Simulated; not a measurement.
# CH₅AlFGaO: inputs that go wrong

Aim: try 3 inputs for CH₅AlFGaO as typed, read how each ends, and find what has to change.

Program: an electronic-structure code, Gaussian basis. Level of theory: the settings change from run to run. These are calculated values, not measurements.

## Step 1: The relaxed structure

An earlier PBE0-D4 in a triple-zeta def2 set relaxation fixed the geometry.

SMILES `[OH][Al]([GaH2])[CH2]F`, 10 atoms, charge 0, spin multiplicity 1.

Atoms are counted from 1 here; the program's logs count them from 0.

Bond lengths: O1–Al2 1.701 Å, O1–H6 0.956 Å, Al2–Ga3 2.510 Å, Al2–C4 1.990 Å, Ga3–H7 1.578 Å, Ga3–H8 1.578 Å, C4–F5 1.408 Å, C4–H9 1.097 Å, C4–H10 1.097 Å. Angles: Al2–O1–H6 126.1°, O1–Al2–Ga3 119.2°, O1–Al2–C4 120.2°, Ga3–Al2–C4 120.6°, Al2–Ga3–H7 122.4°, Al2–Ga3–H8 122.5°, H7–Ga3–H8 115.1°, Al2–C4–F5 106.9°, Al2–C4–H9 114.1°, Al2–C4–H10 114.2°, F5–C4–H9 107.3°, F5–C4–H10 107.4°, H9–C4–H10 106.6°.

Geometry (Å):

```
O    -2.24548   -0.21806    0.06108
Al   -0.55000   -0.09430    0.01713
Ga    0.83282   -2.18863    0.06756
C     0.32222    1.69250   -0.07457
F     1.71236    1.46857   -0.09677
H    -2.86397    0.51021    0.04643
H     1.27389   -2.94325   -1.24641
H     1.33965   -2.83695    1.41412
H     0.06948    2.26918   -0.97264
H     0.10902    2.34072    0.78408
```

## Step 2: Attempt 1

The input, in.yaml:

```yaml
crystal:
  periodic: [true, true, true]
  atoms:
    - {symbol: O, position_ang: [-2.225255, -0.213833, 0.087873]}
    - {symbol: Al, position_ang: [-0.538097, -0.110476, -0.013549]}
    - {symbol: Ga, position_ang: [0.884569, -2.150872, 0.075054]}
    - {symbol: C, position_ang: [0.362802, 1.677925, -0.053721]}
    - {symbol: F, position_ang: [1.706941, 1.399668, -0.073441]}
    - {symbol: H, position_ang: [-2.901116, 0.509768, 0.058152]}
    - {symbol: H, position_ang: [1.281923, -2.950793, -1.230376]}
    - {symbol: H, position_ang: [1.350311, -2.847934, 1.377245]}
    - {symbol: H, position_ang: [0.054350, 2.300097, -1.008881]}
    - {symbol: H, position_ang: [0.121919, 2.365590, 0.784785]}
basis:
  gaussian: {orbitals: pcseg-2, final_grid: {core_spheres: 20, valence_spheres: 16, degree: 47}}
hamiltonian: {xc: {name: wB97X-V}}
accuracy: high
```

Command:

```sh
dft run in.yaml --threads 4 --pin off --events-out ev --progress --plain --max-ram 10444MiB
```

Standard output:

```text
Error: YAML parse error: error: line 2 column 3: crystal: missing field `lattice` (a structure is typed as `lattice` and `atoms`, a molecule's as `atoms` in Å alone, or read from a run's directory, `checkpoint`)
 --> <input>:2:3
  |
1 | crystal:
2 |   periodic: [true, true, true]
  |   ^ crystal: missing field `lattice` (a structure is typed as `lattice` and `atoms`, a molecule's as `atoms` in Å alone, or read from a run's directory, `checkpoint`)
3 |   atoms:
4 |     - {symbol: O, position_ang: [-2.225255, -0.213833, 0.087873]}
  |
```

Run time: 0.05 s. Hardware: 4 threads of Arm Neoverse V2, shared host.

What is wrong: The program refused the input. The molecule is marked periodic without a cell. Its coordinates are also moved off the relaxed structure (shortest distance 0.99 Å, against 0.96 Å), and have to be restored too. To mend it, set periodic to false, or give a lattice.

## Step 3: Attempt 2

The input, in.yaml:

```yaml
crystal:
  periodic: [false, false, false]
  atoms:
    - {symbol: O, position_ang: [-2.188401, -0.249862, 0.058332]}
    - {symbol: Al, position_ang: [-0.532195, -0.036047, 0.062508]}
    - {symbol: Ga, position_ang: [0.844074, -2.180137, 0.014053]}
    - {symbol: C, position_ang: [0.307674, 1.687204, -0.046137]}
    - {symbol: F, position_ang: [1.675249, 1.486984, -0.060837]}
    - {symbol: H, position_ang: [-2.849939, 0.527173, 0.063213]}
    - {symbol: H, position_ang: [1.280145, -2.888220, -1.226505]}
    - {symbol: H, position_ang: [1.322370, -2.864078, 1.473113]}
    - {symbol: H, position_ang: [0.017132, 2.251071, -0.959028]}
    - {symbol: H, position_ang: [0.106055, 2.324501, 0.777120]}
basis:
  gaussian: {orbitals: cc-pVTZ-PP}
hamiltonian: {xc: {name: B3LYP}}
```

The command is unchanged.

Standard output:

```text
Functional definition: B3LYP
  name "B3LYP"
  cite "Stephens, Devlin, Chabalowski & Frisch, J. Phys. Chem. 98, 11623 (1994) doi:10.1021/j100096a001"
  cite "Becke, Phys. Rev. A 38, 3098 (1988) doi:10.1103/PhysRevA.38.3098"
  cite "Lee, Yang & Parr, Phys. Rev. B 37, 785 (1988) doi:10.1103/PhysRevB.37.785"
  cite "Vosko, Wilk & Nusair, Can. J. Phys. 58, 1200 (1980) doi:10.1139/p80-159"
  parameter a0 = 0.2
  parameter ax = 0.72
  parameter ac = 0.81
  exchange = (1 - a0 - ax)*slater_x + ax*b88_x + a0*exact_x
  correlation = (1 - ac)*vwn_rpa_c + ac*lyp_c
Error: <dir> the basis set cc-pVTZ-PP has no functions for O
```

Wall time 0.05 s (4 threads of Arm Neoverse V2, shared host).

**Diagnosis.** Refused before any calculation. The basis set is misnamed or doesn't suit the job. Its coordinates are also moved off the relaxed structure (shortest distance 1.02 Å, against 0.96 Å), and have to be restored too. Cure: name an orbital basis set that the library holds for every element here.

## Step 4: Attempt 3

The input, in.yaml:

```yaml
crystal:
  periodic: [false, false, false]
  atoms:
    - {symbol: O, position_ang: [-2.245485, -0.218061, 0.061079]}
    - {symbol: Al, position_ang: [-0.550000, -0.094299, 0.017132]}
    - {symbol: Ga, position_ang: [0.832820, -2.188626, 0.067556]}
    - {symbol: C, position_ang: [0.322223, 1.692503, -0.074569]}
    - {symbol: F, position_ang: [1.712365, 1.468570, -0.096774]}
    - {symbol: H, position_ang: [-2.863975, 0.510210, 0.046428]}
    - {symbol: H, position_ang: [1.273893, -2.943248, -1.246410]}
    - {symbol: H, position_ang: [1.339647, -2.836948, 1.414116]}
    - {symbol: H, position_ang: [0.069476, 2.269180, -0.972639]}
    - {symbol: H, position_ang: [0.109025, 2.340718, 0.784081]}
basis:
  gaussian: {orbitals: def2-SVPD}
total_charge: 4
hamiltonian: {xc: {name: SVWN5}}
output: {forces: true}
```

The command is unchanged.

Standard output (excerpt; [...] marks lines left out):

```text
Functional definition: SVWN5
  name "SVWN5"
  cite "Dirac, Proc. Camb. Phil. Soc. 26, 376 (1930) doi:10.1017/S0305004100016108"
  cite "Slater, Phys. Rev. 81, 385 (1951) doi:10.1103/PhysRev.81.385"
  cite "Vosko, Wilk & Nusair, Can. J. Phys. 58, 1200 (1980) doi:10.1139/p80-159"
[...]
1503 factors; their error is unknown
[...]
mean field -64621.04723854 eV, -2374.7796842974 hartree, gradient 2.5e-5 eV, S^2 0.000000; 6 other end points of the search recorded, 0 dependent functions left out
[...]
reference -64621.04730219 eV, -2374.7796866364 hartree; 34, 34 occupied and 134, 134 virtual orbitals, 1503 factors
Total energy: -64621.04730219 eV, -2374.7796866364 hartree
Atom 0 at    -2.245485    -0.218061     0.061079 Å, force     1.501508    -1.247602     0.014810 eV/Å
Atom 1 at    -0.550000    -0.094299     0.017132 Å, force    -1.877384     0.159216     0.038279 eV/Å
Atom 2 at     0.832820    -2.188626     0.067556 Å, force     0.047832    -0.412029     0.017588 eV/Å
Atom 3 at     0.322223     1.692503    -0.074569 Å, force     7.171596     0.414802    -0.178812 eV/Å
Atom 4 at     1.712365     1.468570    -0.096774 Å, force    -3.768265     0.893659     0.048970 eV/Å
Atom 5 at    -2.863975     0.510210     0.046428 Å, force    -3.073121     1.634678     0.006124 eV/Å
Atom 6 at     1.273893    -2.943248    -1.246410 Å, force     0.789612    -1.385239    -2.004507 eV/Å
Atom 7 at     1.339647    -2.836948     1.414116 Å, force     0.890283    -1.222841     2.066389 eV/Å
Atom 8 at     0.069476     2.269180    -0.972639 Å, force    -0.893547     0.487511    -2.347331 eV/Å
Atom 9 at     0.109025     2.340718     0.784081 Å, force    -0.788514     0.677844     2.338490 eV/Å
Dipole moment:    -0.473108     0.510586    -0.010113 e Å
```

Wall time 8.5 s (4 threads of Arm Neoverse V2, shared host); peak memory 0.45 GiB.

Diagnosis: The run converged, but a converged run isn't a right one. The charge is far from anything that the molecule holds. It asks for charge +4; the species has 0. Its energy belongs to another ion. Cure: type the charge that the molecule really has.

## Step 5: How the tries ended

```
attempt             level      ended                                                    cause    time
      1   wB97X-V/pcseg-2    refused           the molecule is marked periodic without a cell  0.05 s
      2  B3LYP/cc-pVTZ-PP    refused        the basis set is misnamed or doesn't suit the job  0.05 s
      3   SVWN5/def2-SVPD  converged  the charge is far from anything that the molecule holds   8.5 s
```

2 refused, 1 converged. A refusal costs next to no computing time. The dangerous case is the input that converges on a wrong geometry, charge, spin, basis or grid: often only a look at the input shows it.
